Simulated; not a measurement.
# Se: a jump into a vacancy on the Se sites, part 2 of 2

The task, for Se: relax the cell and estimate the barrier for vacancy migration on the Se sites.

DFT PBE+D3(BJ), scalar-relativistic, plane waves, PAW. The steps go on from the part before.

## 4. Relaxation repeated from the new cell

input.yaml

```yaml
crystal:
  lattice:
    - [5.4337054614, 3.1371513108, 1.4768937878]
    - [-5.4337054614, 3.1371513108, 1.4768937878]
    - [0.0, -6.2743026217, 1.4768937877]
  atoms:
    - { symbol: Se, position: [0.3036931834, 0.1690530083, 0.9158847505] }
    - { symbol: Se, position: [0.9158847505, 0.3036931834, 0.1690530083] }
    - { symbol: Se, position: [0.1690530083, 0.9158847505, 0.3036931834] }
    - { symbol: Se, position: [0.6963068166, 0.8309469917, 0.0841152495] }
    - { symbol: Se, position: [0.0841152495, 0.6963068166, 0.8309469917] }
    - { symbol: Se, position: [0.8309469917, 0.0841152495, 0.6963068166] }
basis:
  ecutwfc: 420
kpoints:
  mp_grid: { grid: [6, 6, 6] }
hamiltonian:
  xc: pbe
  dispersion: d3bj
scf:
  occupations: { method: gaussian, width: 0.02 }
output:
  forces: true
  stress: true
  eigenvalues: true
relax:
  adjacent_minimum: "off"
  f_tol: 0.005
  max_steps: 80
  cell: { stress_tol: 0.05 }
```

Started as:

```bash
dft run input.yaml --threads 4 --pin off --max-ram 9216MiB --backend cpu --events-out ev --progress --plain --runs-dir out
```

Standard output, cut to the lines that bear on the results:

```text
Warning: RAYON_NUM_THREADS=4 ignored (pool sized by the plan → 4); use --threads N
[...]
Pseudopotentials: kind: paw
Pseudopotential: Se, paw, valence charge 16, recommended cutoff 420 eV (normal), Se.paw
Functional definition: PBE
[...]
Crystal: 6 atoms, lattice volume = 151.054 Å³
Basis set: ecut = 420 eV, 2999 PW (Γ), exchange–correlation on 90×90×90 points (8 copies of the dense FFT grid, shifted against one another)
Bands: 58, of which v1, the nominal top of the filled ones, is band 48 counted from 1 (47 counted from 0)
Symmetry: 6 space group operations
Space group: R-3 (ITA 148), of the structure as read, at distance tolerance 5.3e-5 Å
k-points: 40 of 216
[...]
SCF iter   1: F=—  HF=-32816.178772 eV  |F-HF|=—  |Δ(HF+E_count)|=         —  Δρ=2.05e-3  dr2=3.95e-3  ethr=1.77e-3  ⟨swp⟩=6.3  Hψ=8618  notcnv=0  defer=1
[...]
  P = ⅓ Tr σ = -0.0034 GPa (-0.034 kbar)
--- Band table (eV; the first three rows and the last of 40) ---
[...]
--- Relaxed structure (1 steps of the walk, 1 accepted, 1 SCFs on fresh bases) ---
  F+E_penalty+E_count = -32816.17965313 eV   max|allowed force component| = 1.407e-3 eV/Å   (the final SCF, on the basis selected at the relaxed cell)
  cell:  # Å, volume = 151.0539 Å³
    - [5.433705461397318, 3.137151310810369, 1.476893787818736]
    - [-5.433705461397318, 3.137151310810369, 1.476893787818736]
    - [0.0, -6.274302621694276, 1.4768937876625277]
  atoms:
    - { symbol: Se, position: [0.3036931834000001, 0.16905300830000008, 0.9158847505000001] }
    - { symbol: Se, position: [0.9158847505000001, 0.30369318340000007, 0.16905300829999997] }
    - { symbol: Se, position: [0.1690530083000002, 0.9158847505000001, 0.30369318340000007] }
    - { symbol: Se, position: [0.6963068166000002, 0.8309469917000001, 0.08411524949999993] }
    - { symbol: Se, position: [0.08411524950000016, 0.6963068166000003, 0.8309469917000002] }
    - { symbol: Se, position: [0.8309469917000001, 0.08411524950000016, 0.6963068166000002] }
```

Run time: 8.8 s. Hardware: 4 threads of AMD EPYC 7R43 (Zen 3), shared host; peak memory 0.74 GiB.

Step by step:

```csv
step,energy from step 1 (eV/cell),largest force component (eV/Å),pressure (GPa),volume (Å³)
1,0.0000,0.0014,0.00,151.05
2,0.0000,0.0014,0.00,151.05
```

Step 1 is the start. Step 2 repeats the geometry before it on a plane-wave basis chosen anew for that cell, so its energy need not be comparable with the rows above.

Lengths and angles in the start's conventional setting:

|  | before | after | change |
| --- | --- | --- | --- |
| a (Å) | 10.867 | 10.867 | 0.0 % |
| b (Å) | 10.867 | 10.867 | 0.0 % |
| c (Å) | 4.431 | 4.431 | 0.0 % |
| volume (Å³/atom) | 25.18 | 25.18 | 0.0 % |
| shortest distance (Å) | 2.428 | 2.428 | 0.0 % |
| space group (0.01 Å) | R-3 | R-3 | same |

Forces and stress were held to the start's 6 operations: a distortion of lower symmetry was not tested.

## 5. A run with other settings

Edit input.yaml of step 4 so:

```diff
@@ -21,10 +21,9 @@
   occupations: { method: gaussian, width: 0.02 }
+  max_iter: 50
 output:
   forces: true
+  eigenvalues: true
   stress: true
-  eigenvalues: true
-relax:
-  adjacent_minimum: "off"
-  f_tol: 0.005
-  max_steps: 80
-  cell: { stress_tol: 0.05 }
+magnetization:
+  spin_polarized: true
+  initial_magnetization: 15
```

Started as:

```bash
dft run input.yaml --threads 4 --pin off --max-ram 9216MiB --backend cpu --events-out ev --progress --plain --runs-dir out
```

Standard output, cut to the lines that bear on the results:

```text
Warning: RAYON_NUM_THREADS=4 ignored (pool sized by the plan → 4); use --threads N
[...]
[... 3 set-up lines as earlier in the session ...]
[...]
Crystal: 6 atoms, lattice volume = 151.054 Å³
Basis set: ecut = 420 eV, 2999 PW (Γ), exchange–correlation on 90×90×90 points (8 copies of the dense FFT grid, shifted against one another)
Bands: 67, of which v1, the nominal top of the filled ones, is band 48 counted from 1 (47 counted from 0)
[... 2 set-up lines as earlier in the session ...]
Magnetic group: BNS 148.17 (UNI 1247), of the structure as read, at distance tolerance 5.3e-5 Å
k-points: 40 of 216
[...]
Starting moments: Σ|m| = 15 μB on 6 of 6 sites
[...]
SCF iter   1: F=—  HF=-32779.331396 eV  |F-HF|=—  |Δ(HF+E_count)|=         —  Δρ=2.00e-1 (↑1.98e-1 ↓2.00e-1)  dr2=2.41e-1  dr2_m=5.48e1  M=15.000 μB ∫|m|=15.397 μB  β_m=1.00  ethr=2.52e-4  ⟨swp⟩=2.3  Hψ=28366  notcnv=0
[...]
WARN: the starting moments were not kept: the SCF closed with an absolute magnetisation of 1.5e-5 μB, where they sum to 15 μB in size (6 sites). That is at most 0.1 of that sum. Measured as dr2_m measures the in/out step, that magnetisation stands 9.4e-12 eV from none, at or under the [...]
Absolute magnetization: 0.0000 μB (∫|ρ↑−ρ↓|, with the PAW one-centre terms)
Spin contamination: 0.0000 ħ² per cell (⟨S²⟩ above its minimum at these occupations)
Per-site moments (μB) at R_I (Å): [(-1.3948679272719544e-7, 1.001658645162741), (-1.3948679250138876e-7, 1.0016586451627405), (-1.394867925088366e-7, 1.001658645162741), (-1.3948679267358455e-7, 1.001658645162741), (-1.3948679245610577e-7, 1.001658645162741), (-1.394867925385118e-7, [...]
Free energy (F): -32816.179653 eV
[...]
E sigma→0 (E₀):  -32816.179653 eV
Fermi energy:    8.185559 eV
[...]
--- Forces (eV/Å), atoms counted from 1 ---
  atom   1  Se     0.00089148    -0.00082440     0.00141118
  atom   2  Se     0.00026821     0.00118424     0.00141118
  atom   3  Se    -0.00115969    -0.00035985     0.00141118
  atom   4  Se    -0.00089148     0.00082440    -0.00141118
  atom   5  Se    -0.00026821    -0.00118424    -0.00141118
  atom   6  Se     0.00115969     0.00035985    -0.00141118
[...]
--- Stress (GPa, compression-positive) ---
       -0.008413       0.000000      -0.000000
       -0.000000      -0.008413      -0.000000
       -0.000000      -0.000000       0.006612
  P = ⅓ Tr σ = -0.0034 GPa (-0.034 kbar)
--- Band table (eV; the first three rows and the last of 80) ---
[...]
```

Wall time 18 s (4 threads of AMD EPYC 7R43 (Zen 3), shared host); peak memory 0.94 GiB.

## 6. Checking the result

This run ends as converged, with warnings (seeded moment not kept). Its log warns: «the starting moments were not kept: the SCF closed with an absolute magnetisation of 1.5e-5 μB, where they sum to 15 μB in size (6 sites) ...»

In the input, magnetization.spin_polarized is true; magnetization.initial_magnetization is 15. What could go wrong: unrealistic starting moment. The run ends with a total moment of 0.00 μB. Here it did no harm, as the sound run's energy shows (within 1 meV an atom).

To undo it: delete magnetization.spin_polarized and magnetization.initial_magnetization (the default then holds).

```tsv
run	ending	energy change	pressure (GPa)	gap (eV)	force (eV/Å)	cycles	time
step 4	converged	0	0.0	1.04	0.00	-	8.8 s
altered	converged	0.0 meV/atom	0.0	1.04	0.00	15	18 s
```

With the changed spin polarisation the energy stays within 0.5 meV/atom: no moment survives, so both runs end on the same non-magnetic state.

## 7. Setting up the jump

The supercell lacks one Se atom, at fractional position (0.181, 0.928, 0.793), and holds 23 atoms. Atom 17 (Se), 2.43 Å away, is to jump into the empty site. The cell is fixed.

## 8. Relaxing around the vacancy

input.yaml

```yaml
crystal:
  lattice:
    - [0.0, 6.2743026218, -5.907575151]
    - [5.4337054614, -3.1371513107, -5.9075751511]
    - [-5.4337054614, -3.1371513107, -5.9075751511]
  atoms:
    - { symbol: Se, position: [0.931272985, 0.6781047272, 0.5434645522] }
    - { symbol: Se, position: [0.6812729851, 0.4281047272, 0.2934645522] }
    - { symbol: Se, position: [0.4312729851, 0.1781047272, 0.0434645521] }
    - { symbol: Se, position: [0.9281047272, 0.7934645522, 0.181272985] }
    - { symbol: Se, position: [0.6781047272, 0.5434645522, 0.931272985] }
    - { symbol: Se, position: [0.4281047273, 0.2934645522, 0.681272985] }
    - { symbol: Se, position: [0.1781047272, 0.0434645521, 0.431272985] }
    - { symbol: Se, position: [0.7934645522, 0.1812729851, 0.9281047272] }
    - { symbol: Se, position: [0.5434645521, 0.9312729851, 0.6781047272] }
    - { symbol: Se, position: [0.2934645521, 0.6812729851, 0.4281047272] }
    - { symbol: Se, position: [0.0434645521, 0.431272985, 0.1781047272] }
    - { symbol: Se, position: [0.068727015, 0.3218952727, 0.4565354479] }
    - { symbol: Se, position: [0.818727015, 0.0718952728, 0.2065354478] }
    - { symbol: Se, position: [0.568727015, 0.8218952728, 0.9565354478] }
    - { symbol: Se, position: [0.318727015, 0.5718952728, 0.7065354478] }
    - { symbol: Se, position: [0.3218952727, 0.4565354478, 0.068727015] }
    - { symbol: Se, position: [0.0718952727, 0.2065354478, 0.818727015] }
    - { symbol: Se, position: [0.8218952728, 0.9565354478, 0.568727015] }
    - { symbol: Se, position: [0.5718952728, 0.7065354478, 0.318727015] }
    - { symbol: Se, position: [0.4565354479, 0.068727015, 0.3218952727] }
    - { symbol: Se, position: [0.2065354478, 0.818727015, 0.0718952728] }
    - { symbol: Se, position: [0.9565354478, 0.568727015, 0.8218952728] }
    - { symbol: Se, position: [0.7065354478, 0.3187270149, 0.5718952728] }
basis:
  ecutwfc: 420
kpoints:
  mp_grid: { grid: [3, 3, 3] }
hamiltonian:
  xc: pbe
  dispersion: d3bj
scf:
  occupations: { method: gaussian, width: 0.05 }
output:
  forces: true
  stress: true
  eigenvalues: true
  write_density: true
  write_potential: true
  elf: true
  volumetric_format: npy
relax:
  adjacent_minimum: "off"
  f_tol: 0.02
  max_steps: 50
```

Started as:

```bash
dft run input.yaml --threads 4 --pin off --max-ram 9216MiB --backend cpu --events-out ev --progress --plain --runs-dir out
```

Standard output:

```text
Warning: output.stress: scf.convergence.dr2_threshold = 1e-7 eV (the SCF's general default) is looser than the 2.3e-9 eV advised for a printed stress (1e-10 eV for each atom of the cell: 23). What an SCF threshold leaves in a stress goes as its square root, and in the free energy as the threshold itself, and one threshold admits the most on a small cell: of the crystals measured, under no hybrid functional and no lock of the moments, on runs that ended without the residual-converged pass, on stresses that held no estimate of that error, the worst erred by over 100 MPa in a component at 1e-7 eV an atom and by under 5 at 1e-10. Every solve of this run answers to scf.convergence.dr2_threshold, and the tensor of one is reported: a single SCF on the reported geometry and on this run's grids (its basis.xc_grid and basis.ecutrho_ratio typed), with scf.convergence.dr2_threshold at 2.3e-9 eV or tighter, prints it and tightens no other solve. Else set scf.convergence.dr2_threshold to 2.3e-9 eV or tighter. The threshold is an SCF's pass mark: one that does not reach it within its budget of iterations ends unconverged, or closes short of it on a stop that the run arms, and scf.convergence.dr2_threshold's page says what that costs each kind of run
Warning: RAYON_NUM_THREADS=4 ignored (pool sized by the plan → 4); use --threads N
[... 8 set-up lines as earlier in the session ...]
Crystal: 23 atoms, lattice volume = 604.216 Å³
Basis set: ecut = 420 eV, 11863 PW (Γ), exchange–correlation on 120×120×120 points (8 copies of the dense FFT grid, shifted against one another)
Bands: 221, of which v1, the nominal top of the filled ones, is band 184 counted from 1 (183 counted from 0)
Symmetry: 1 space group operations
Space group: P1 (ITA 1), of the structure as read, at distance tolerance 8.5e-5 Å
k-points: 14 of 27 (time reversal used)
[... 6 set-up lines as earlier in the session ...]
SCF iter   1: F=—  HF=-125793.939991 eV  |F-HF|=—  |Δ(HF+E_count)|=         —  Δρ=3.84e-3  dr2=1.76e-1  ethr=1.77e-3  ⟨swp⟩=5.1  Hψ=10582  notcnv=0  defer=209
preconditioner: auto → Resta (q_TF=auto, 2.512 Å⁻¹)  ε∞=4.0  [insulator: Δε(μ)=0.144 eV  Ē_g=10.189 eV  σ=0.050 eV  W_gap=0.95  n_scr=178 (ndim 8)  ℏωp=17.7 eV  f_vac=0.089  D(μ)=0.46/eV (n_scr^D=0)  ε∞_Penn≈4.0]
SCF iter   2: F=—  HF=-125793.917281 eV  |F-HF|=—  |Δ(HF+E_count)|=   2.27e-2  Δρ=2.12e-3  dr2=5.50e-2  ethr=4.79e-5  ⟨swp⟩=2.0  Hψ=3658  notcnv=0  defer=310
preconditioner: auto → LDOS  [insulator: Δε(μ)=0.062 eV  Ē_g=10.187 eV  σ=0.050 eV  W_gap=0.57  n_scr=178 (ndim 8)  ℏωp=17.7 eV  f_vac=0.088  D(μ)=2.35/eV (n_scr^D=6)  ε∞_Penn≈4.0  β→1.0]
SCF iter   3: F=—  HF=-125793.913694 eV  |F-HF|=—  |Δ(HF+E_count)|=   3.59e-3  Δρ=7.28e-4  dr2=1.02e-2  ethr=1.50e-5  ⟨swp⟩=2.0  Hψ=3932  notcnv=0  defer=310
SCF iter   4: F=—  HF=-125793.912978 eV  |F-HF|=—  |Δ(HF+E_count)|=   7.15e-4  Δρ=2.44e-4  dr2=1.00e-3  ethr=2.78e-6  ⟨swp⟩=2.0  Hψ=3403  notcnv=0  defer=310
SCF iter   5: F=—  HF=-125793.912765 eV  |F-HF|=—  |Δ(HF+E_count)|=   2.14e-4  Δρ=7.34e-5  dr2=5.91e-5  ethr=2.73e-7  ⟨swp⟩=2.0  Hψ=3803  notcnv=0  defer=375
SCF iter   6: F=-125793.912771 eV  HF=-125793.912774 eV  |F-HF|=2.38e-6  |Δ(HF+E_count)|=   9.02e-6  Δρ=2.84e-5  dr2=9.33e-6  ethr=2.72e-9  ⟨swp⟩=15.1  Hψ=32172  notcnv=0
SCF 1 converged in 6 iterations: F = -125793.912771 eV  dr2 = 9.33e-6
relax step   1: F+E_penalty+E_count = -125793.91277133 eV  Δ(F+E_penalty+E_count) = +0.000e0 eV  max|allowed force component| = 7.755e-1 eV/Å  Δτ_max = 0.0000 Å  (6 SCF iters, dr2 threshold 1.00e-5 eV, accepted)
[... 2 set-up lines as earlier in the session ...]
iter 1 solved again at ethr=7.22e-5 eV; its pass at ethr=3.10e-3 eV (dr2=2.66e-1 eV) is discarded
SCF iter   1: F=—  HF=-125794.146751 eV  |F-HF|=—  |Δ(HF+E_count)|=         —  Δρ=6.97e-3  dr2=2.67e-1  ethr=7.22e-5  ⟨swp⟩=1.0  Hψ=9893  notcnv=0  defer=390
preconditioner: auto → Resta (q_TF=auto, 2.512 Å⁻¹)  ε∞=4.0  [insulator: Δε(μ)=0.212 eV  Ē_g=10.190 eV  σ=0.050 eV  W_gap=1.00  n_scr=178 (ndim 8)  ℏωp=17.7 eV  f_vac=0.082  D(μ)=0.03/eV (n_scr^D=0)  ε∞_Penn≈4.0]
SCF iter   2: F=—  HF=-125794.110607 eV  |F-HF|=—  |Δ(HF+E_count)|=   3.61e-2  Δρ=3.78e-3  dr2=6.47e-2  ethr=7.22e-5  ⟨swp⟩=2.0  Hψ=3346  notcnv=0  defer=390
SCF iter   3: F=—  HF=-125794.107079 eV  |F-HF|=—  |Δ(HF+E_count)|=   3.53e-3  Δρ=1.87e-3  dr2=2.83e-2  ethr=1.76e-5  ⟨swp⟩=2.0  Hψ=4190  notcnv=0  defer=390
SCF iter   4: F=—  HF=-125794.106269 eV  |F-HF|=—  |Δ(HF+E_count)|=   8.10e-4  Δρ=5.55e-4  dr2=4.91e-3  ethr=7.69e-6  ⟨swp⟩=2.0  Hψ=3429  notcnv=0  defer=418
SCF iter   5: F=—  HF=-125794.105969 eV  |F-HF|=—  |Δ(HF+E_count)|=   3.00e-4  Δρ=2.21e-4  dr2=4.39e-4  ethr=1.34e-6  ⟨swp⟩=2.0  Hψ=3720  notcnv=0  defer=418
SCF iter   6: F=—  HF=-125794.106034 eV  |F-HF|=—  |Δ(HF+E_count)|=   6.50e-5  Δρ=7.63e-5  dr2=6.05e-5  ethr=1.19e-7  ⟨swp⟩=2.0  Hψ=4412  notcnv=0  defer=418
SCF iter   7: F=-125794.106055 eV  HF=-125794.106051 eV  |F-HF|=3.97e-6  |Δ(HF+E_count)|=   1.73e-5  Δρ=3.21e-5  dr2=9.67e-6  ethr=1.02e-8  ⟨swp⟩=16.3  Hψ=30916  notcnv=0
SCF 2 converged in 7 iterations: F = -125794.106055 eV  dr2 = 9.67e-6
relax step   2: F+E_penalty+E_count = -125794.10605510 eV  Δ(F+E_penalty+E_count) = -1.933e-1 eV  max|allowed force component| = 2.976e-1 eV/Å  Δτ_max = 0.1946 Å  (7 SCF iters, dr2 threshold 3.76e-5 eV, accepted)
SCF iter   1: F=—  HF=-125794.155393 eV  |F-HF|=—  |Δ(HF+E_count)|=         —  Δρ=3.05e-3  dr2=4.04e-2  ethr=1.39e-4  ⟨swp⟩=4.0  Hψ=5519  notcnv=0  defer=418
preconditioner: auto → Resta (q_TF=auto, 2.512 Å⁻¹)  ε∞=4.0  [insulator: Δε(μ)=0.255 eV  Ē_g=10.201 eV  σ=0.050 eV  W_gap=1.00  n_scr=178 (ndim 8)  ℏωp=17.7 eV  f_vac=0.083  D(μ)=0.00/eV (n_scr^D=0)  ε∞_Penn≈4.0]
SCF iter   2: F=—  HF=-125794.149685 eV  |F-HF|=—  |Δ(HF+E_count)|=   5.71e-3  Δρ=1.64e-3  dr2=9.32e-3  ethr=1.10e-5  ⟨swp⟩=1.9  Hψ=3621  notcnv=0  defer=419
SCF iter   3: F=—  HF=-125794.149569 eV  |F-HF|=—  |Δ(HF+E_count)|=   1.16e-4  Δρ=3.82e-4  dr2=1.51e-3  ethr=2.53e-6  ⟨swp⟩=2.0  Hψ=5047  notcnv=0  defer=419
SCF iter   4: F=—  HF=-125794.149331 eV  |F-HF|=—  |Δ(HF+E_count)|=   2.37e-4  Δρ=1.70e-4  dr2=3.48e-4  ethr=4.10e-7  ⟨swp⟩=2.0  Hψ=5146  notcnv=0  defer=419
SCF iter   5: F=—  HF=-125794.149339 eV  |F-HF|=—  |Δ(HF+E_count)|=   7.19e-6  Δρ=8.73e-5  dr2=1.14e-4  ethr=9.46e-8  ⟨swp⟩=2.0  Hψ=4438  notcnv=0  defer=419
SCF iter   6: F=—  HF=-125794.149334 eV  |F-HF|=—  |Δ(HF+E_count)|=   4.82e-6  Δρ=2.75e-5  dr2=7.19e-6  ethr=3.10e-8  ⟨swp⟩=2.0  Hψ=3150  notcnv=0  defer=419
SCF iter   7: F=-125794.149337 eV  HF=-125794.149337 eV  |F-HF|=1.99e-7  |Δ(HF+E_count)|=   3.00e-6  Δρ=1.05e-5  dr2=1.17e-6  ethr=1.50e-9  ⟨swp⟩=14.8  Hψ=28448  notcnv=0
SCF 3 converged in 7 iterations: F = -125794.149337 eV  dr2 = 1.17e-6
relax step   3: F+E_penalty+E_count = -125794.14933699 eV  Δ(F+E_penalty+E_count) = -4.328e-2 eV  max|allowed force component| = 1.637e-1 eV/Å  Δτ_max = 0.0776 Å  (7 SCF iters, dr2 threshold 5.54e-6 eV, accepted)
SCF iter   1: F=—  HF=-125794.223820 eV  |F-HF|=—  |Δ(HF+E_count)|=         —  Δρ=5.46e-3  dr2=1.94e-1  ethr=3.53e-4  ⟨swp⟩=3.3  Hψ=5752  notcnv=0  defer=427
preconditioner: auto → Resta (q_TF=auto, 2.512 Å⁻¹)  ε∞=4.0  [insulator: Δε(μ)=0.392 eV  Ē_g=10.224 eV  σ=0.050 eV  W_gap=1.00  n_scr=178 (ndim 8)  ℏωp=17.7 eV  f_vac=0.081  D(μ)=0.00/eV (n_scr^D=0)  ε∞_Penn≈4.0]
SCF iter   2: F=—  HF=-125794.191297 eV  |F-HF|=—  |Δ(HF+E_count)|=   3.25e-2  Δρ=2.84e-3  dr2=3.50e-2  ethr=5.28e-5  ⟨swp⟩=2.0  Hψ=3658  notcnv=0  defer=430
SCF iter   3: F=—  HF=-125794.188738 eV  |F-HF|=—  |Δ(HF+E_count)|=   2.56e-3  Δρ=1.31e-3  dr2=1.02e-2  ethr=9.51e-6  ⟨swp⟩=2.1  Hψ=5192  notcnv=0  defer=430
SCF iter   4: F=—  HF=-125794.188848 eV  |F-HF|=—  |Δ(HF+E_count)|=   1.10e-4  Δρ=3.25e-4  dr2=1.11e-3  ethr=2.76e-6  ⟨swp⟩=2.0  Hψ=4372  notcnv=0  defer=430
SCF iter   5: F=—  HF=-125794.188733 eV  |F-HF|=—  |Δ(HF+E_count)|=   1.15e-4  Δρ=1.29e-4  dr2=1.46e-4  ethr=3.01e-7  ⟨swp⟩=2.0  Hψ=5218  notcnv=0  defer=430
SCF iter   6: F=—  HF=-125794.188749 eV  |F-HF|=—  |Δ(HF+E_count)|=   1.57e-5  Δρ=4.01e-5  dr2=1.32e-5  ethr=3.96e-8  ⟨swp⟩=2.0  Hψ=5280  notcnv=0  defer=430
```

Wall time 5.7 min (4 threads of AMD EPYC 7R43 (Zen 3), shared host).

Time ran out before the run ended; nothing from it is used below.

## 9. Outcome

The summary covers parts 1 to 2. Changes of volume or cell count from the first structure of part 1.

```
                                                                       quantity                                                                         value
                                                    relaxed cell (conventional)  a = 10.867 Å, b = 10.867 Å, c = 4.431 Å, α = 90.00°, β = 90.00°, γ = 120.00°
                                                           space group (0.01 Å)                                                                 R-3 (No. 148)
                                                                         volume                                                                 25.18 Å³/atom
                                                      Se vacancy, atoms relaxed                                                                       timeout
step 5, run with spin_polarized true, initial_magnetization 15 (against step 4)                                                      converged, 15 SCF cycles
```

What this shows: The relaxed volume is 8.5 % smaller than at the start. That is more than thermal expansion of the reported cell explains. 
